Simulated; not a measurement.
# GeAsH3 (triplet): one geometry, many settings at a displaced geometry (v2)

What do other methods and options give for GeAsH3 (triplet) at this geometry, and how long do they take?

Computed with an electronic-structure code, Gaussian basis. Level: the settings change from run to run.

22 further runs of the same task are left out: 9 that didn't finish, 13 set aside as unsound or not needed. Runs told in other sessions of the task aren't counted.

## (1) The geometry

The geometry is a PBE0/def2-TZVP stationary point (not a proven minimum) with its atoms shifted at random (size 0.100 Å). No spin-orbit coupling is included. The filled d shell of Ge, As may be among the frozen orbitals whatever the setting's name suggests.

5 atoms, charge 0, spin multiplicity 3.

Atoms are counted from 1 here; the program's logs count them from 0.

Bond lengths: Ge1–As2 2.418 Å, Ge1–H3 1.614 Å, Ge1–H4 1.520 Å, As2–H5 1.646 Å. Angles: As2–Ge1–H3 105.6°, As2–Ge1–H4 114.5°, H3–Ge1–H4 110.4°, Ge1–As2–H5 96.3°.

## (2) BCCD(T) on ROHF/STO-3G

The input, in.yaml:

```yaml
crystal:
  periodic: [false, false, false]
  atoms:
    - {symbol: Ge, position_ang: [0.083380, -0.059410, 1.208742]}
    - {symbol: As, position_ang: [-0.081494, 0.061721, -1.200136]}
    - {symbol: H, position_ang: [-1.249431, 0.655283, 1.771895]}
    - {symbol: H, position_ang: [1.322792, 0.600012, 1.790109]}
    - {symbol: H, position_ang: [-0.024824, -1.561552, -1.465560]}
basis:
  gaussian: {orbitals: STO-3G}
magnetization: {spin_polarized: false, initial_magnetization: 2}
correlation: {method: bccd_t, electrons: valence, diis_vectors: 12}
scf: {lower_state_search: full}
output: {forces: true}
```

Launch:

```console
$ dft run in.yaml --threads 1 --pin off --events-out ev --progress --plain --max-ram 2393MiB
```

Log:

```text
Functional definition: HF
  name "HF"
  cite "Fock, Z. Phys. 61, 126 (1930) doi:10.1007/BF01340294"
  parent pbe
  exchange = exact_x
  correlation = 0
390 factors; integrals over basis functions are off by at most 2.1e-5 eV
mean field evaluation 1: about -115994.1971 eV, gradient 6.3e0 eV
mean field evaluation 2: about -115994.2039 eV, gradient 6.3e0 eV
mean field evaluation 4: about -115994.6649 eV, gradient 4.5e-1 eV
mean field evaluation 8: about -115994.6669 eV, gradient 2.1e-6 eV
mean field evaluation 16: about -115934.2520 eV, gradient 1.0e2 eV
mean field evaluation 32: about -115994.6597 eV, gradient 3.2e-1 eV
mean field evaluation 64: about -115940.1851 eV, gradient 7.4e1 eV
mean field evaluation 96: about -115991.5729 eV, gradient 1.5e-2 eV
mean field -115994.66694141 eV, -4262.7253860878 hartree, gradient 3.7e-6 eV, S^2 2.000000; 6 other end points of the search recorded, 0 dependent functions left out
mean field evaluation 128: about -115994.7064 eV, gradient 2.8e-4 eV
determinant -115994.66694141 eV, -4262.7253860878 hartree, with singles and doubles -115996.87653101 eV, -4262.8065870077 hartree
determinant -115991.57240158 eV, -4262.6116638465 hartree, with singles and doubles -115993.66395597 eV, -4262.6885270526 hartree
18 core orbitals not correlated: weight in the atoms' cores, before any rotation towards them, 1.000 or more for the frozen orbitals, at most 0.000 for the correlated occupied ones
reference -115994.66694141 eV, -4262.7253860878 hartree; 17, 15 occupied and 4, 6 virtual orbitals, 390 factors
second order -1.42107496 eV of doubles, -0.01756969 eV of singles
cycle   1  -2.20945363 eV  change    1.4e-4 eV  update   2.8e-3
cycle   2  -2.20843128 eV  change    1.0e-3 eV  update   1.2e-3
cycle   3  -2.20800473 eV  change    4.3e-4 eV  update   6.8e-4
cycle   4  -2.20790468 eV  change    1.0e-4 eV  update   3.6e-4
cycle   5  -2.20802303 eV  change   -1.2e-4 eV  update   9.4e-5
cycle   6  -2.20807607 eV  change   -5.3e-5 eV  update   4.2e-5
cycle   7  -2.20808440 eV  change   -8.3e-6 eV  update   1.9e-5
cycle   8  -2.20808009 eV  change    4.3e-6 eV  update   8.5e-6
cycle   9  -2.20807738 eV  change    2.7e-6 eV  update   3.8e-6
cycle  10  -2.20807699 eV  change    3.8e-7 eV  update   1.7e-6
cycle  11  -2.20807718 eV  change   -1.8e-7 eV  update   6.7e-7
perturbative correction -0.02150666 eV, -0.0007903550 hartree
the calculation of the forces begins
Total energy: -115996.89652525 eV, -4262.8073217823 hartree
Atom 0 at     0.083380    -0.059410     1.208742 Å, force    -1.111646     1.079591     0.689069 eV/Å
Atom 1 at    -0.081494     0.061721    -1.200136 Å, force     0.246321    -2.194067    -0.036615 eV/Å
Atom 2 at    -1.249431     0.655283     1.771895 Å, force     2.033650    -0.888982    -0.648685 eV/Å
Atom 3 at     1.322792     0.600012     1.790109 Å, force    -1.082835    -0.320686    -0.534294 eV/Å
Atom 4 at    -0.024824    -1.561552    -1.465560 Å, force    -0.085490     2.324144     0.530524 eV/Å
Dipole moment:     0.036520    -0.161632     0.094257 e Å
```

Wall time 3.6 s (1 thread of Arm Neoverse V2, shared host).

From the report: correlation -2.2296 eV; largest double amplitude 0.08.

## (3) CCSDT(Q) on ROHF/STO-3G

Edit in.yaml of step 2 so:

```diff
@@ -11,4 +11,3 @@
 magnetization: {spin_polarized: false, initial_magnetization: 2}
-correlation: {method: bccd_t, electrons: valence, diis_vectors: 12}
-scf: {lower_state_search: full}
-output: {forces: true}
+correlation: {method: ccsdt_q, electrons: outside_noble_gas}
+scf: {omitted_lower_state_checks: [cluster_reference]}
```

The command is unchanged.

Log:

```text
Functional definition: HF
  name "HF"
  cite "Fock, Z. Phys. 61, 126 (1930) doi:10.1007/BF01340294"
  parent pbe
  exchange = exact_x
  correlation = 0
these checks for a lower state are left out or cut short: cluster_reference
501 factors; integrals over basis functions are off by at most 4.2e-8 eV
mean field evaluation 1: about -115994.1967 eV, gradient 6.3e0 eV
mean field evaluation 2: about -115994.2041 eV, gradient 6.3e0 eV
mean field evaluation 4: about -115994.6648 eV, gradient 4.5e-1 eV
mean field evaluation 8: about -115994.6671 eV, gradient 2.1e-6 eV
mean field -115994.66714695 eV, -4262.7253936411 hartree, gradient 3.8e-6 eV, S^2 2.000000; 0 other end points of the search recorded, 0 dependent functions left out
28 core orbitals not correlated, not the lowest: weight in the atoms' cores, before any rotation towards them, 0.575 or more for the frozen orbitals, at most 0.423 for the correlated occupied ones
reference -115994.66714695 eV, -4262.7253936411 hartree; 7, 5 occupied and 4, 6 virtual orbitals, 501 factors
second order -1.36320740 eV of doubles, -0.01707306 eV of singles
cycle   1  -1.84436167 eV  change   -4.6e-1 eV  update   6.7e-2
cycle   2  -2.14846427 eV  change   -3.0e-1 eV  update   3.0e-2
cycle   3  -2.16550163 eV  change   -1.7e-2 eV  update   8.0e-3
cycle   4  -2.17110491 eV  change   -5.6e-3 eV  update   3.9e-3
cycle   5  -2.17201986 eV  change   -9.1e-4 eV  update   1.6e-3
cycle   6  -2.17162093 eV  change    4.0e-4 eV  update   5.6e-4
cycle   7  -2.17173858 eV  change   -1.2e-4 eV  update   2.4e-4
cycle   8  -2.17189965 eV  change   -1.6e-4 eV  update   9.3e-5
cycle   9  -2.17186745 eV  change    3.2e-5 eV  update   4.6e-5
cycle  10  -2.17185203 eV  change    1.5e-5 eV  update   1.8e-5
cycle  11  -2.17184470 eV  change    7.3e-6 eV  update   9.0e-6
cycle  12  -2.17185021 eV  change   -5.5e-6 eV  update   3.6e-6
cycle  13  -2.17185280 eV  change   -2.6e-6 eV  update   1.6e-6
cycle  14  -2.17185151 eV  change    1.3e-6 eV  update   7.0e-7
cycle  15  -2.17185094 eV  change    5.7e-7 eV  update   2.8e-7
perturbative correction -0.00050827 eV, -0.0000186788 hartree
Total energy: -115996.83950617 eV, -4262.8052263698 hartree
Checks for a lower state left out: cluster_reference
```

It took 0.78 s on 1 thread of Arm Neoverse V2, shared host.

From the report: correlation -2.1724 eV; T1 0.012; largest double amplitude 0.09.

## (4) HF (UHF)/6-31G

Edit in.yaml of step 3 so:

```diff
@@ -9,5 +9,5 @@
 basis:
-  gaussian: {orbitals: STO-3G}
-magnetization: {spin_polarized: false, initial_magnetization: 2}
-correlation: {method: ccsdt_q, electrons: outside_noble_gas}
-scf: {omitted_lower_state_checks: [cluster_reference]}
+  gaussian: {orbitals: 6-31G}
+magnetization: {spin_polarized: true, initial_magnetization: 2}
+hamiltonian: {xc: hf}
+output: {orbitals: {seedname: orbitals}}
```

The command is unchanged.

Log:

```text
Functional definition: HF
  name "HF"
  cite "Fock, Z. Phys. 61, 126 (1930) doi:10.1007/BF01340294"
  parent pbe
  exchange = exact_x
  correlation = 0
600 factors; integrals over basis functions are off by at most 4.3e-4 eV
mean field evaluation 1: about -117295.5487 eV, gradient 7.0e0 eV
mean field evaluation 2: about -117295.6005 eV, gradient 7.0e0 eV
mean field evaluation 4: about -117296.3366 eV, gradient 1.3e0 eV
mean field evaluation 8: about -117296.3649 eV, gradient 1.3e-1 eV
mean field -117296.36581481 eV, -4310.5619373618 hartree, gradient 1.3e-5 eV, S^2 2.011219; 0 other end points of the search recorded, 0 dependent functions left out
reference -117296.36581481 eV, -4310.5619373618 hartree; 35, 33 occupied and 29, 31 virtual orbitals, 600 factors
Total energy: -117296.36581481 eV, -4310.5619373618 hartree
```

It took 1.3 s on 1 thread of Arm Neoverse V2, shared host.

From the report: ⟨S²⟩ of the determinant 2.011 (pure triplet: 2.00).

## (5) CCSD on UHF/cc-pVDZ

Edit in.yaml of step 4 so:

```diff
@@ -9,5 +9,6 @@
 basis:
-  gaussian: {orbitals: 6-31G}
+  gaussian: {orbitals: cc-pVDZ, point_charges: [{charge: -0.50, position_ang: [5.178, 0.751, 0.758]}]}
 magnetization: {spin_polarized: true, initial_magnetization: 2}
-hamiltonian: {xc: hf}
-output: {orbitals: {seedname: orbitals}}
+correlation: {method: ccsd, electrons: outside_noble_gas}
+scf: {lower_state_search: off}
+output: {forces: true}
```

Launched as before.

Log:

```text
Functional definition: HF
  name "HF"
  cite "Fock, Z. Phys. 61, 126 (1930) doi:10.1007/BF01340294"
  parent pbe
  exchange = exact_x
  correlation = 0
these checks for a lower state are left out or cut short: starts, cluster_reference, orbital_swaps, neighbouring_geometries, increment
786 factors; integrals over basis functions are off by at most 1.3e-3 eV
mean field evaluation 1: about -117313.0251 eV, gradient 7.7e0 eV
mean field evaluation 2: about -117313.0277 eV, gradient 7.7e0 eV
mean field evaluation 4: about -117313.9755 eV, gradient 9.3e-1 eV
mean field evaluation 8: about -117313.9996 eV, gradient 1.1e-3 eV
mean field -117313.99964332 eV, -4311.2099686072 hartree, gradient 7.0e-6 eV, S^2 2.016978; 0 other end points of the search recorded, 0 dependent functions left out
28 core orbitals not correlated: weight in the atoms' cores, before any rotation towards them, 0.999 or more for the frozen orbitals, at most 0.000 for the correlated occupied ones
reference -117313.99964332 eV, -4311.2099686072 hartree; 7, 5 occupied and 34, 36 virtual orbitals, 786 factors
second order -4.65702344 eV of doubles, -0.00000000 eV of singles
cycle   1  -5.42019359 eV  change   -7.6e-1 eV  update   7.4e-2
cycle   2  -5.71865252 eV  change   -3.0e-1 eV  update   2.9e-2
cycle   3  -5.74232379 eV  change   -2.4e-2 eV  update   1.0e-2
cycle   4  -5.74067654 eV  change    1.6e-3 eV  update   4.2e-3
cycle   5  -5.74066179 eV  change    1.5e-5 eV  update   2.1e-3
cycle   6  -5.74058792 eV  change    7.4e-5 eV  update   7.8e-4
cycle   7  -5.74082642 eV  change   -2.4e-4 eV  update   3.4e-4
cycle   8  -5.74088870 eV  change   -6.2e-5 eV  update   1.5e-4
cycle   9  -5.74084036 eV  change    4.8e-5 eV  update   5.8e-5
cycle  10  -5.74085206 eV  change   -1.2e-5 eV  update   2.4e-5
cycle  11  -5.74085225 eV  change   -1.9e-7 eV  update   1.2e-5
cycle  12  -5.74085316 eV  change   -9.1e-7 eV  update   6.2e-6
cycle  13  -5.74084873 eV  change    4.4e-6 eV  update   3.1e-6
cycle  14  -5.74084714 eV  change    1.6e-6 eV  update   1.5e-6
cycle  15  -5.74084751 eV  change   -3.6e-7 eV  update   7.8e-7
the calculation of the forces begins
Total energy: -117319.74049083 eV, -4311.4209408618 hartree
Atom 0 at     0.083380    -0.059410     1.208742 Å, force    -1.114672    -0.154811     0.459209 eV/Å
Atom 1 at    -0.081494     0.061721    -1.200136 Å, force     0.105199    -1.398684    -0.793655 eV/Å
Atom 2 at    -1.249431     0.655283     1.771895 Å, force     0.711220    -0.283831    -0.169507 eV/Å
Atom 3 at     1.322792     0.600012     1.790109 Å, force     0.372216     0.335707     0.162808 eV/Å
Atom 4 at    -0.024824    -1.561552    -1.465560 Å, force    -0.055870     1.506759     0.341255 eV/Å
Dipole moment:     0.154710    -0.030920     0.043746 e Å
Checks for a lower state left out: starts, cluster_reference, orbital_swaps, neighbouring_geometries, increment
```

It took 7 s on 1 thread of Arm Neoverse V2, shared host.

From the report: ⟨S²⟩ of the determinant 2.017 (pure triplet: 2.00); correlation -5.7408 eV; T1 0.017; largest double amplitude 0.05.

## (6) BCCD on UHF/6-31G*

Edit in.yaml of step 5 so:

```diff
@@ -9,6 +9,5 @@
 basis:
-  gaussian: {orbitals: cc-pVDZ, point_charges: [{charge: -0.50, position_ang: [5.178, 0.751, 0.758]}]}
+  gaussian: {orbitals: "6-31G*"}
 magnetization: {spin_polarized: true, initial_magnetization: 2}
-correlation: {method: ccsd, electrons: outside_noble_gas}
-scf: {lower_state_search: off}
+correlation: {method: bccd, electrons: outside_noble_gas}
 output: {forces: true}
```

The command is unchanged.

Log:

```text
Functional definition: HF
  name "HF"
  cite "Fock, Z. Phys. 61, 126 (1930) doi:10.1007/BF01340294"
  parent pbe
  exchange = exact_x
  correlation = 0
737 factors; integrals over basis functions are off by at most 8.9e-4 eV
mean field evaluation 1: about -117298.7508 eV, gradient 7.6e0 eV
mean field evaluation 2: about -117298.7654 eV, gradient 7.6e0 eV
mean field evaluation 4: about -117299.7114 eV, gradient 1.4e0 eV
mean field evaluation 8: about -117299.7397 eV, gradient 1.3e-1 eV
mean field evaluation 16: about -117299.6910 eV, gradient 1.4e0 eV
mean field evaluation 32: about -117297.2544 eV, gradient 2.1e-1 eV
mean field evaluation 64: about -117297.2552 eV, gradient 3.3e-1 eV
mean field evaluation 96: about -117296.1536 eV, gradient 5.5e-2 eV
mean field -117299.74053120 eV, -4310.6859559016 hartree, gradient 4.5e-6 eV, S^2 2.017168; 1 other end points of the search recorded, 0 dependent functions left out
determinant -117299.74053120 eV, -4310.6859559016 hartree, with singles and doubles -117304.85042717 eV, -4310.8737411152 hartree
determinant -117297.25730846 eV, -4310.5946991493 hartree, with singles and doubles -117302.36341350 eV, -4310.7823450485 hartree
28 core orbitals not correlated: weight in the atoms' cores, before any rotation towards them, 1.000 or more for the frozen orbitals, at most 0.000 for the correlated occupied ones
reference -117299.74053120 eV, -4310.6859559016 hartree; 7, 5 occupied and 41, 43 virtual orbitals, 737 factors
second order -4.08792200 eV of doubles, -0.00000000 eV of singles
cycle   1  -5.10412699 eV  change   -1.0e-1 eV  update   1.7e-2
cycle   2  -5.11114929 eV  change   -7.0e-3 eV  update   5.5e-3
cycle   3  -5.11325332 eV  change   -2.1e-3 eV  update   1.8e-3
cycle   4  -5.11370744 eV  change   -4.5e-4 eV  update   6.9e-4
cycle   5  -5.11374898 eV  change   -4.2e-5 eV  update   3.4e-4
cycle   6  -5.11374445 eV  change    4.5e-6 eV  update   1.6e-4
cycle   7  -5.11375548 eV  change   -1.1e-5 eV  update   6.5e-5
cycle   8  -5.11375057 eV  change    4.9e-6 eV  update   2.8e-5
cycle   9  -5.11374534 eV  change    5.2e-6 eV  update   1.1e-5
cycle  10  -5.11374540 eV  change   -6.4e-8 eV  update   4.6e-6
cycle  11  -5.11374547 eV  change   -7.2e-8 eV  update   2.0e-6
cycle  12  -5.11374556 eV  change   -8.6e-8 eV  update   8.6e-7
the calculation of the forces begins
Total energy: -117304.85427675 eV, -4310.8738825847 hartree
Atom 0 at     0.083380    -0.059410     1.208742 Å, force    -1.278998    -0.345624     0.315598 eV/Å
Atom 1 at    -0.081494     0.061721    -1.200136 Å, force     0.116058    -1.212436    -0.767075 eV/Å
Atom 2 at    -1.249431     0.655283     1.771895 Å, force     0.608566    -0.217462    -0.101386 eV/Å
Atom 3 at     1.322792     0.600012     1.790109 Å, force     0.603862     0.462977     0.255842 eV/Å
Atom 4 at    -0.024824    -1.561552    -1.465560 Å, force    -0.049487     1.312545     0.297021 eV/Å
Dipole moment:     0.045186    -0.052228     0.046641 e Å
```

Run time: 14 s. Hardware: 1 thread of Arm Neoverse V2, shared host; peak memory 0.32 GiB.

From the report: ⟨S²⟩ of the determinant 2.017 (pure triplet: 2.00); correlation -5.1137 eV; largest double amplitude 0.07.

## (7) All runs side by side

| level | correlated | functions | energy (eV) | time |
| --- | --- | --- | --- | --- |
| BCCD(T) on ROHF/STO-3G | valence | 39 | -115996.8965 | 3.6 s |
| CCSDT(Q) on ROHF/STO-3G | outside noble gas | 39 | -115996.8395 | 0.78 s |
| HF (UHF)/6-31G |  | 64 | -117296.3658 | 1.3 s |
| CCSD on UHF/cc-pVDZ (beside a point charge) | outside noble gas | 69 | -117319.7405 | 7 s |
| BCCD on UHF/6-31G* | outside noble gas | 76 | -117304.8543 | 14 s |

## (8) What came out

```
quantity                            value
    runs                                5
quickest  CCSDT(Q) on ROHF/STO-3G, 0.78 s
 slowest         BCCD on UHF/6-31G*, 14 s
```

**Reading.** Total energies in different bases, with other cores or another treatment of relativity can't be set against each other. «valence» and «outside noble gas» are the program's key words; the logs give how many orbitals each freezes, and for Ga to Kr the 3d shell needn't follow the word's plain sense. BCCD on UHF/6-31G* took 17 times as long as CCSDT(Q) on ROHF/STO-3G; the jobs differ in more than the method.
